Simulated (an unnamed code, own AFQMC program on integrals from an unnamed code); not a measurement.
**The vanadium atom (quartet): quantum Monte Carlo beside coupled cluster, def2-SVP**

Aim: compute the vanadium atom (quartet) with auxiliary-field quantum Monte Carlo on the same integrals as coupled cluster, and set the energies side by side.

The runs use the unnamed code, Gaussian basis, and an in-house AFQMC program on its integrals; all values are calculated; def2-SVP, frozen cores.

Plan: Full CI; PBE (unrestricted); CCSD(T) on UHF; r2SCAN (unrestricted); Full CI; PBE0 (unrestricted); B3LYP (unrestricted); Full CI (sextet); wB97M-V (unrestricted); B2PLYP (unrestricted); CCSDT(Q) on UHF; CCSDTQ on UHF; Phaseless AFQMC, CISD trial on UHF; Phaseless AFQMC, single-determinant trial on UHF; Free-projection AFQMC, CISD trial on UHF.

## (1) The atom

A free atom, in its lowest state of this spin that the program finds.

1 atom, charge 0, spin multiplicity 4.

## (2) Full CI

File in.yaml:

```yaml
crystal:
  periodic: [false, false, false]
  atoms:
    - {symbol: V, position_ang: [0.000000, 0.000000, 0.000000]}
basis:
  gaussian: {orbitals: def2-SVP}
magnetization: {spin_polarized: false, initial_magnetization: 3}
correlation: {method: fci, electrons: outside_noble_gas}
```

Started as:

```console
dft run in.yaml --threads 1 --pin off --events-out ev --progress --plain --max-ram 24576MiB --backend cuda --devices 0, --max-vram 18GiB
```

Standard output, shortened:

```text
Functional definition: HF
  name "HF"
  cite "Fock, Z. Phys. 61, 126 (1930) doi:10.1007/BF01340294"
  parent pbe
[...]
313 factors; integrals over basis functions are off by at most 4.0e-8 eV
[...]
mean field -25653.48237459 eV, -942.7480887113 hartree, gradient 2.3e-6 eV, S^2 3.750000; 14 other end points of the search recorded, 0 dependent functions left out
[...]
determinant -25653.48237459 eV, -942.7480887113 hartree, with singles and doubles -25654.91992245 eV, -942.8009176206 hartree
determinant -25653.15731631 eV, -942.7361430399 hartree, with singles and doubles -25654.77914846 eV, -942.7957442719 hartree
determinant -25652.16475322 eV, -942.6996670192 hartree, with singles and doubles -25653.90056405 eV, -942.7634568903 hartree
determinant -25653.48237459 eV, -942.7480887113 hartree, with singles and doubles -25654.92103793 eV, -942.8009586139 hartree
determinant -25653.15731631 eV, -942.7361430399 hartree, with singles and doubles -25654.81754104 eV, -942.7971551732 hartree
9 core orbitals not correlated: weight in the atoms' cores, before any rotation towards them, 1.000 or more for the frozen orbitals, at most 0.000 for the correlated occupied ones
reference -25653.48237459 eV, -942.7480887113 hartree; 4, 1 occupied and 18, 21 virtual orbitals, 313 factors
state -25654.96551096 eV, -942.8025929678 hartree
Total energy: -25654.96551096 eV, -942.8025929678 hartree
```

Run time: 37 s. Hardware: 1 × NVIDIA H100 80GB HBM3 with 1 thread of AMD EPYC 7R13 (Zen 3), shared host; peak host memory 1.5 GiB.

From the report: 19,978 determinants, symmetry Ag.

## (3) PBE (unrestricted)

File in.yaml:

```yaml
crystal:
  periodic: [false, false, false]
  atoms:
    - {symbol: V, position_ang: [0.000000, 0.000000, 0.000000]}
basis:
  gaussian: {orbitals: def2-SVP}
magnetization: {spin_polarized: true, initial_magnetization: 3}
hamiltonian: {xc: {name: PBE}}
output: {orbitals: {seedname: orbitals}}
```

Started as:

```console
dft run in.yaml --threads 1 --pin off --events-out ev --progress --plain --max-ram 8192MiB --backend cpu
```

Standard output, shortened:

```text
Functional definition: PBE
  name "PBE"
  cite "Perdew, Burke & Ernzerhof, Phys. Rev. Lett. 77, 3865 (1996) doi:10.1103/PhysRevLett.77.3865"
  parent pbe
[...]
358 factors; their error is unknown
[...]
mean field -25674.40208856 eV, -943.5168740198 hartree, gradient 7.5e-6 eV, S^2 4.120984; 5 other end points of the search recorded, 0 dependent functions left out
reference -25674.40212021 eV, -943.5168751829 hartree; 13, 10 occupied and 18, 21 virtual orbitals, 358 factors
Total energy: -25674.40212021 eV, -943.5168751829 hartree
```

Run time: 10 s. Hardware: 1 thread of AMD EPYC 7R13 (Zen 3), shared host; peak memory 1.5 GiB.

From the report: ⟨S²⟩ of the determinant 4.121 (pure quartet: 3.75).

## (4) CCSD(T) on UHF

Edit in.yaml of step 3 so:

```diff
@@ -7,3 +7,2 @@
 magnetization: {spin_polarized: true, initial_magnetization: 3}
-hamiltonian: {xc: {name: PBE}}
-output: {orbitals: {seedname: orbitals}}
+correlation: {method: ccsd_t, electrons: outside_noble_gas, hamiltonian_folder: ham}
```

Started as:

```console
dft run in.yaml --threads 1 --pin off --events-out ev --progress --plain --max-ram 24576MiB --backend cuda --devices 0, --max-vram 18GiB
```

Standard output, shortened:

```text
Functional definition: HF
  name "HF"
  cite "Fock, Z. Phys. 61, 126 (1930) doi:10.1007/BF01340294"
  parent pbe
[...]
233 factors; integrals over basis functions are off by at most 1.5e-4 eV
[...]
mean field -25653.59514859 eV, -942.7522330795 hartree, gradient 6.7e-6 eV, S^2 3.762629; 17 other end points of the search recorded, 0 dependent functions left out
determinant -25653.59514859 eV, -942.7522330795 hartree, with singles and doubles -25655.00719425 eV, -942.8041248003 hartree
determinant -25653.25849598 eV, -942.7398613240 hartree, with singles and doubles -25654.84679136 eV, -942.7982301029 hartree
determinant -25652.28082580 eV, -942.7039326076 hartree, with singles and doubles -25653.66438309 eV, -942.7547774002 hartree
determinant -25652.22571124 eV, -942.7019071850 hartree, with singles and doubles -25653.95793765 eV, -942.7655653314 hartree
determinant -25651.21671952 eV, -942.6648274232 hartree, with singles and doubles -25653.13773718 eV, -942.7354235200 hartree
determinant -25651.08550933 eV, -942.6600055378 hartree, with singles and doubles -25652.98338005 eV, -942.7297510003 hartree
determinant -25653.59514859 eV, -942.7522330795 hartree, with singles and doubles -25655.00813942 eV, -942.8041595344 hartree
determinant -25653.25849598 eV, -942.7398613240 hartree, with singles and doubles -25654.87604592 eV, -942.7993051880 hartree
9 core orbitals not correlated: weight in the atoms' cores, before any rotation towards them, 1.000 or more for the frozen orbitals, at most 0.000 for the correlated occupied ones
reference -25653.59514859 eV, -942.7522330795 hartree; 4, 1 occupied and 18, 21 virtual orbitals, 233 factors
second order -1.02266819 eV of doubles, -0.00000000 eV of singles
cycle   1  -1.41299205 eV  change   -1.2e-6 eV  update   1.4e-6
perturbative correction -0.02882283 eV, -0.0010592193 hartree
Total energy: -25655.03696347 eV, -942.8052187990 hartree
```

Wall time 17 s (1 × NVIDIA H100 80GB HBM3 with 1 thread of AMD EPYC 7R13 (Zen 3), shared host); peak host memory 1.5 GiB.

From the report: ⟨S²⟩ of the determinant 3.763 (pure quartet: 3.75); correlation -1.4418 eV; T1 0.022; largest double amplitude 0.12.

This run also writes the integrals to the folder ham.

## (5) r2SCAN (unrestricted)

Edit in.yaml of step 4 so:

```diff
@@ -7,2 +7,2 @@
 magnetization: {spin_polarized: true, initial_magnetization: 3}
-correlation: {method: ccsd_t, electrons: outside_noble_gas, hamiltonian_folder: ham}
+hamiltonian: {xc: {name: r2SCAN}}
```

Started as:

```console
dft run in.yaml --threads 1 --pin off --events-out ev --progress --plain --max-ram 8192MiB --backend cpu
```

Standard output, shortened:

```text
Functional definition: r2SCAN
  name "r2SCAN"
  cite "Furness, Kaplan, Ning, Perdew & Sun, J. Phys. Chem. Lett. 11, 8208 (2020) doi:10.1021/acs.jpclett.0c02405"
  cite "Furness, Kaplan, Ning, Perdew & Sun, J. Phys. Chem. Lett. 11, 9248 (2020) doi:10.1021/acs.jpclett.0c03077"
  parent r2scan
[...]
358 factors; their error is unknown
[...]
mean field -25680.11416302 eV, -943.7267888843 hartree, gradient 7.4e-6 eV, S^2 4.055686; 3 other end points of the search recorded, 0 dependent functions left out
reference -25680.11419341 eV, -943.7267900013 hartree; 13, 10 occupied and 18, 21 virtual orbitals, 358 factors
Total energy: -25680.11419341 eV, -943.7267900013 hartree
```

It took 15 s on 1 thread of AMD EPYC 7R13 (Zen 3), shared host; peak memory 1.5 GiB.

From the report: ⟨S²⟩ of the determinant 4.056 (pure quartet: 3.75).

## (6) Full CI

File in.yaml:

```yaml
hamiltonian:
  integrals:
    folder: ../ham
correlation: {method: fci}
```

Started as:

```console
dft run in.yaml --threads 1 --pin off --events-out ev --progress --plain --max-ram 24576MiB --backend cuda --devices 0, --max-vram 18GiB
```

Standard output:

```text
Functional definition: HF
  name "HF"
  cite "Fock, Z. Phys. 61, 126 (1930) doi:10.1007/BF01340294"
  parent pbe
  exchange = exact_x
  correlation = 0
reference -25653.59514859 eV, -942.7522330795 hartree; 4, 1 occupied and 18, 21 virtual orbitals, 233 factors
state -25655.05090464 eV, -942.8057311275 hartree
Total energy: -25655.05090464 eV, -942.8057311275 hartree
```

Run time: 9.5 s. Hardware: 1 × NVIDIA H100 80GB HBM3 with 1 thread of AMD EPYC 7R13 (Zen 3), shared host; peak host memory 1.5 GiB.

From the report: 160,930 determinants.

## (7) PBE0 (unrestricted)

File in.yaml:

```yaml
crystal:
  periodic: [false, false, false]
  atoms:
    - {symbol: V, position_ang: [0.000000, 0.000000, 0.000000]}
basis:
  gaussian: {orbitals: def2-SVP}
magnetization: {spin_polarized: true, initial_magnetization: 3}
hamiltonian: {xc: {name: PBE0}}
output: {orbitals: {seedname: orbitals}}
```

Started as:

```console
dft run in.yaml --threads 1 --pin off --events-out ev --progress --plain --max-ram 8192MiB --backend cpu
```

Standard output, shortened:

```text
Functional definition: PBE0
  name "PBE0"
  cite "Adamo & Barone, J. Chem. Phys. 110, 6158 (1999) doi:10.1063/1.478522"
  cite "Perdew, Burke & Ernzerhof, Phys. Rev. Lett. 77, 3865 (1996) doi:10.1103/PhysRevLett.77.3865"
  parent pbe
[...]
233 factors; integrals over basis functions are off by at most 1.5e-4 eV
[...]
mean field -25675.42124550 eV, -943.5543273467 hartree, gradient 3.0e-6 eV, S^2 3.848829; 10 other end points of the search recorded, 0 dependent functions left out
reference -25675.42126942 eV, -943.5543282257 hartree; 13, 10 occupied and 18, 21 virtual orbitals, 233 factors
Total energy: -25675.42126942 eV, -943.5543282257 hartree
```

Run time: 3.7 s. Hardware: 1 thread of AMD EPYC 7R13 (Zen 3), shared host; peak memory 1.5 GiB.

From the report: ⟨S²⟩ of the determinant 3.849 (pure quartet: 3.75).

## (8) B3LYP (unrestricted)

Edit in.yaml of step 7 so:

```diff
@@ -7,3 +7,2 @@
 magnetization: {spin_polarized: true, initial_magnetization: 3}
-hamiltonian: {xc: {name: PBE0}}
-output: {orbitals: {seedname: orbitals}}
+hamiltonian: {xc: {name: B3LYP}}
```

Launched as before.

Standard output, shortened:

```text
Functional definition: B3LYP
  name "B3LYP"
  cite "Stephens, Devlin, Chabalowski & Frisch, J. Phys. Chem. 98, 11623 (1994) doi:10.1021/j100096a001"
  cite "Becke, Phys. Rev. A 38, 3098 (1988) doi:10.1103/PhysRevA.38.3098"
  cite "Lee, Yang & Parr, Phys. Rev. B 37, 785 (1988) doi:10.1103/PhysRevB.37.785"
  cite "Vosko, Wilk & Nusair, Can. J. Phys. 58, 1200 (1980) doi:10.1139/p80-159"
[...]
233 factors; integrals over basis functions are off by at most 1.5e-4 eV
[...]
mean field -25681.71998650 eV, -943.7858018090 hartree, gradient 2.5e-6 eV, S^2 3.847795; 11 other end points of the search recorded, 0 dependent functions left out
reference -25681.72013923 eV, -943.7858074216 hartree; 13, 10 occupied and 18, 21 virtual orbitals, 233 factors
Total energy: -25681.72013923 eV, -943.7858074216 hartree
```

It took 4.8 s on 1 thread of AMD EPYC 7R13 (Zen 3), shared host; peak memory 1.5 GiB.

From the report: ⟨S²⟩ of the determinant 3.848 (pure quartet: 3.75).

## (9) Full CI (sextet)

File in.yaml:

```yaml
crystal:
  periodic: [false, false, false]
  atoms:
    - {symbol: V, position_ang: [0.000000, 0.000000, 0.000000]}
basis:
  gaussian: {orbitals: def2-SVP}
magnetization: {spin_polarized: false, initial_magnetization: 5}
correlation: {method: fci, electrons: outside_noble_gas}
```

Started as:

```console
dft run in.yaml --threads 1 --pin off --events-out ev --progress --plain --max-ram 24576MiB --backend cuda --devices 0, --max-vram 18GiB
```

Standard output, shortened:

```text
Functional definition: HF
  name "HF"
  cite "Fock, Z. Phys. 61, 126 (1930) doi:10.1007/BF01340294"
  parent pbe
[...]
313 factors; integrals over basis functions are off by at most 4.0e-8 eV
[...]
mean field -25652.96386397 eV, -942.7290337974 hartree, gradient 1.5e-6 eV, S^2 8.750000; 13 other end points of the search recorded, 0 dependent functions left out
[...]
determinant -25652.96386397 eV, -942.7290337974 hartree, with singles and doubles -25654.14555442 eV, -942.7724601207 hartree
determinant -25652.95699200 eV, -942.7287812571 hartree, with singles and doubles -25654.13908381 eV, -942.7722223299 hartree
determinant -25651.53462387 eV, -942.6765101927 hartree, with singles and doubles -25652.16485135 eV, -942.6996706251 hartree
determinant -25652.96386397 eV, -942.7290337974 hartree, with singles and doubles -25654.14556819 eV, -942.7724606266 hartree
determinant -25652.95699200 eV, -942.7287812571 hartree, with singles and doubles -25654.13908877 eV, -942.7722225122 hartree
9 core orbitals not correlated: weight in the atoms' cores, before any rotation towards them, 1.000 or more for the frozen orbitals, at most 0.000 for the correlated occupied ones
reference -25652.96386397 eV, -942.7290337974 hartree; 5, 0 occupied and 17, 22 virtual orbitals, 313 factors
state -25654.16097282 eV, -942.7730267363 hartree
Total energy: -25654.16097282 eV, -942.7730267363 hartree
```

Run time: 14 s. Hardware: 1 × NVIDIA H100 80GB HBM3 with 1 thread of AMD EPYC 7R13 (Zen 3), shared host; peak host memory 1.5 GiB.

From the report: 3,290 determinants, symmetry B1g.

## (10) wB97M-V (unrestricted)

File in.yaml:

```yaml
crystal:
  periodic: [false, false, false]
  atoms:
    - {symbol: V, position_ang: [0.000000, 0.000000, 0.000000]}
basis:
  gaussian: {orbitals: def2-SVP}
magnetization: {spin_polarized: true, initial_magnetization: 3}
hamiltonian: {xc: {name: wB97M-V}}
output: {orbitals: {seedname: orbitals}}
```

Started as:

```console
dft run in.yaml --threads 1 --pin off --events-out ev --progress --plain --max-ram 8192MiB --backend cpu
```

Standard output, shortened:

```text
Functional definition: wB97M-V
  name "wB97M-V"
  cite "Mardirossian & Head-Gordon, J. Chem. Phys. 144, 214110 (2016) doi:10.1063/1.4952647"
  cite "Becke, J. Chem. Phys. 107, 8554 (1997) doi:10.1063/1.475007"
  cite "Vydrov & Van Voorhis, J. Chem. Phys. 133, 244103 (2010) doi:10.1063/1.3521275"
  # Of w^i u^j: cxij and so on, Table III.
[...]
  gx(w, u) = 1 - cx + cx01*u + cx10*w
  gss(w, u) = css00 + css04*u^4 + css10*w + css20*w^2 + css43*w^4*u^3
  gos(w, u) = cos00 + cos10*w + (cos20 + cos21*u)*w^2 + (cos60 + cos61*u)*w^6
[...]
      + integral(e_c_pw_mod_opposite_spin*gos(b97_w_opposite, b97_u_opposite)) + vv10(b, c)
233 factors; integrals over basis functions are off by at most 1.5e-4 eV
49 factors; integrals over basis functions are off by at most 4.2e-4 eV
[...]
mean field -25679.63519449 eV, -943.7091871157 hartree, gradient 5.8e-6 eV, S^2 3.752217; 5 other end points of the search recorded, 0 dependent functions left out
reference -25679.63522918 eV, -943.7091883906 hartree; 13, 10 occupied and 18, 21 virtual orbitals, 233 factors
Total energy: -25679.63522918 eV, -943.7091883906 hartree
```

Run time: 8 s. Hardware: 1 thread of AMD EPYC 7R13 (Zen 3), shared host; peak memory 1.5 GiB.

From the report: ⟨S²⟩ of the determinant 3.752 (pure quartet: 3.75).

## (11) B2PLYP (unrestricted)

File in.yaml:

```yaml
crystal:
  periodic: [false, false, false]
  atoms:
    - {symbol: V, position_ang: [0.000000, 0.000000, 0.000000]}
basis:
  gaussian: {orbitals: def2-SVP}
magnetization: {spin_polarized: true, initial_magnetization: 3}
hamiltonian: {xc: {name: B2PLYP}}
correlation: {electrons: outside_noble_gas}
```

Same command.

Standard output, shortened:

```text
Functional definition: B2PLYP
  name "B2PLYP"
  cite "Grimme, J. Chem. Phys. 124, 034108 (2006) doi:10.1063/1.2148954"
  cite "Becke, Phys. Rev. A 38, 3098 (1988) doi:10.1103/PhysRevA.38.3098"
  cite "Lee, Yang & Parr, Phys. Rev. B 37, 785 (1988) doi:10.1103/PhysRevB.37.785"
[...]
233 factors; integrals over basis functions are off by at most 1.5e-4 eV
[...]
mean field -25673.74906333 eV, -943.4928757852 hartree, gradient 1.9e-6 eV, S^2 3.754897; 8 other end points of the search recorded, 0 dependent functions left out
9 core orbitals not correlated: weight in the atoms' cores, before any rotation towards them, 1.000 or more for the frozen orbitals, at most 0.000 for the correlated occupied ones
reference -25673.74915609 eV, -943.4928791940 hartree; 4, 1 occupied and 18, 21 virtual orbitals, 233 factors
second order -1.35403988 eV of doubles, -0.00000000 eV of singles
Total energy: -25674.11474686 eV, -943.5063144069 hartree
```

It took 3.3 s on 1 thread of AMD EPYC 7R13 (Zen 3), shared host; peak memory 1.5 GiB.

From the report: ⟨S²⟩ of the determinant 3.755 (pure quartet: 3.75).

## (12) CCSDT(Q) on UHF

Edit in.yaml of step 11 so:

```diff
@@ -7,3 +7,2 @@
 magnetization: {spin_polarized: true, initial_magnetization: 3}
-hamiltonian: {xc: {name: B2PLYP}}
-correlation: {electrons: outside_noble_gas}
+correlation: {method: ccsdt_q, electrons: outside_noble_gas}
```

Started as:

```console
dft run in.yaml --threads 1 --pin off --events-out ev --progress --plain --max-ram 24576MiB --backend cuda --devices 0, --max-vram 18GiB
```

Standard output, shortened:

```text
Functional definition: HF
  name "HF"
  cite "Fock, Z. Phys. 61, 126 (1930) doi:10.1007/BF01340294"
  parent pbe
[...]
313 factors; integrals over basis functions are off by at most 4.0e-8 eV
[...]
mean field -25653.59515676 eV, -942.7522333797 hartree, gradient 7.0e-6 eV, S^2 3.762630; 17 other end points of the search recorded, 0 dependent functions left out
determinant -25653.59515676 eV, -942.7522333797 hartree, with singles and doubles -25655.00729024 eV, -942.8041283277 hartree
determinant -25653.25850385 eV, -942.7398616135 hartree, with singles and doubles -25654.84688860 eV, -942.7982336764 hartree
determinant -25652.28082779 eV, -942.7039326807 hartree, with singles and doubles -25653.66439054 eV, -942.7547776740 hartree
determinant -25652.22571805 eV, -942.7019074354 hartree, with singles and doubles -25653.95802377 eV, -942.7655684964 hartree
determinant -25651.21672157 eV, -942.6648274984 hartree, with singles and doubles -25653.13774232 eV, -942.7354237088 hartree
determinant -25651.08551121 eV, -942.6600056069 hartree, with singles and doubles -25652.98338712 eV, -942.7297512599 hartree
determinant -25653.59515676 eV, -942.7522333797 hartree, with singles and doubles -25655.00823484 eV, -942.8041630411 hartree
determinant -25653.25850385 eV, -942.7398616135 hartree, with singles and doubles -25654.87613907 eV, -942.7993086113 hartree
9 core orbitals not correlated: weight in the atoms' cores, before any rotation towards them, 1.000 or more for the frozen orbitals, at most 0.000 for the correlated occupied ones
reference -25653.59515676 eV, -942.7522333797 hartree; 4, 1 occupied and 18, 21 virtual orbitals, 313 factors
second order -1.02273260 eV of doubles, -0.00000000 eV of singles
cycle   1  -1.25777799 eV  change   -2.4e-1 eV  update   6.6e-2
[...]
cycle  19  -1.45478417 eV  change   -4.4e-8 eV  update   6.1e-7
perturbative correction -0.00081599 eV, -0.0000299870 hartree
Total energy: -25655.05075692 eV, -942.8057256988 hartree
```

It took 12 s on 1 × NVIDIA H100 80GB HBM3 with 1 thread of AMD EPYC 7R13 (Zen 3), shared host; peak host memory 1.5 GiB.

From the report: ⟨S²⟩ of the determinant 3.763 (pure quartet: 3.75); correlation -1.4556 eV; T1 0.023; largest double amplitude 0.14.

## (13) CCSDTQ on UHF

Edit in.yaml of step 12 so:

```diff
@@ -7,2 +7,2 @@
 magnetization: {spin_polarized: true, initial_magnetization: 3}
-correlation: {method: ccsdt_q, electrons: outside_noble_gas}
+correlation: {method: ccsdtq, electrons: outside_noble_gas}
```

The command is unchanged.

Standard output, shortened:

```text
Functional definition: HF
  name "HF"
  cite "Fock, Z. Phys. 61, 126 (1930) doi:10.1007/BF01340294"
  parent pbe
[...]
313 factors; integrals over basis functions are off by at most 4.0e-8 eV
[...]
mean field -25653.59515676 eV, -942.7522333797 hartree, gradient 7.0e-6 eV, S^2 3.762630; 17 other end points of the search recorded, 0 dependent functions left out
determinant -25653.59515676 eV, -942.7522333797 hartree, with singles and doubles -25655.00729024 eV, -942.8041283277 hartree
determinant -25653.25850385 eV, -942.7398616135 hartree, with singles and doubles -25654.84688860 eV, -942.7982336764 hartree
determinant -25652.28082779 eV, -942.7039326807 hartree, with singles and doubles -25653.66439054 eV, -942.7547776740 hartree
determinant -25652.22571805 eV, -942.7019074354 hartree, with singles and doubles -25653.95802377 eV, -942.7655684964 hartree
determinant -25651.21672157 eV, -942.6648274984 hartree, with singles and doubles -25653.13774232 eV, -942.7354237088 hartree
determinant -25651.08551121 eV, -942.6600056069 hartree, with singles and doubles -25652.98338712 eV, -942.7297512599 hartree
determinant -25653.59515676 eV, -942.7522333797 hartree, with singles and doubles -25655.00823484 eV, -942.8041630411 hartree
determinant -25653.25850385 eV, -942.7398616135 hartree, with singles and doubles -25654.87613907 eV, -942.7993086113 hartree
9 core orbitals not correlated: weight in the atoms' cores, before any rotation towards them, 1.000 or more for the frozen orbitals, at most 0.000 for the correlated occupied ones
reference -25653.59515676 eV, -942.7522333797 hartree; 4, 1 occupied and 18, 21 virtual orbitals, 313 factors
second order -1.02273260 eV of doubles, -0.00000000 eV of singles
cycle   1  -1.25777799 eV  change   -2.4e-1 eV  update   6.6e-2
[...]
cycle  22  -1.45585637 eV  change    2.1e-8 eV  update   1.4e-7
Total energy: -25655.05101313 eV, -942.8057351143 hartree
```

Wall time 14 s (1 × NVIDIA H100 80GB HBM3 with 1 thread of AMD EPYC 7R13 (Zen 3), shared host); peak host memory 1.5 GiB.

From the report: ⟨S²⟩ of the determinant 3.763 (pure quartet: 3.75); correlation -1.4559 eV; T1 0.023; largest double amplitude 0.14.

(Part 1 of 2 ends here.)
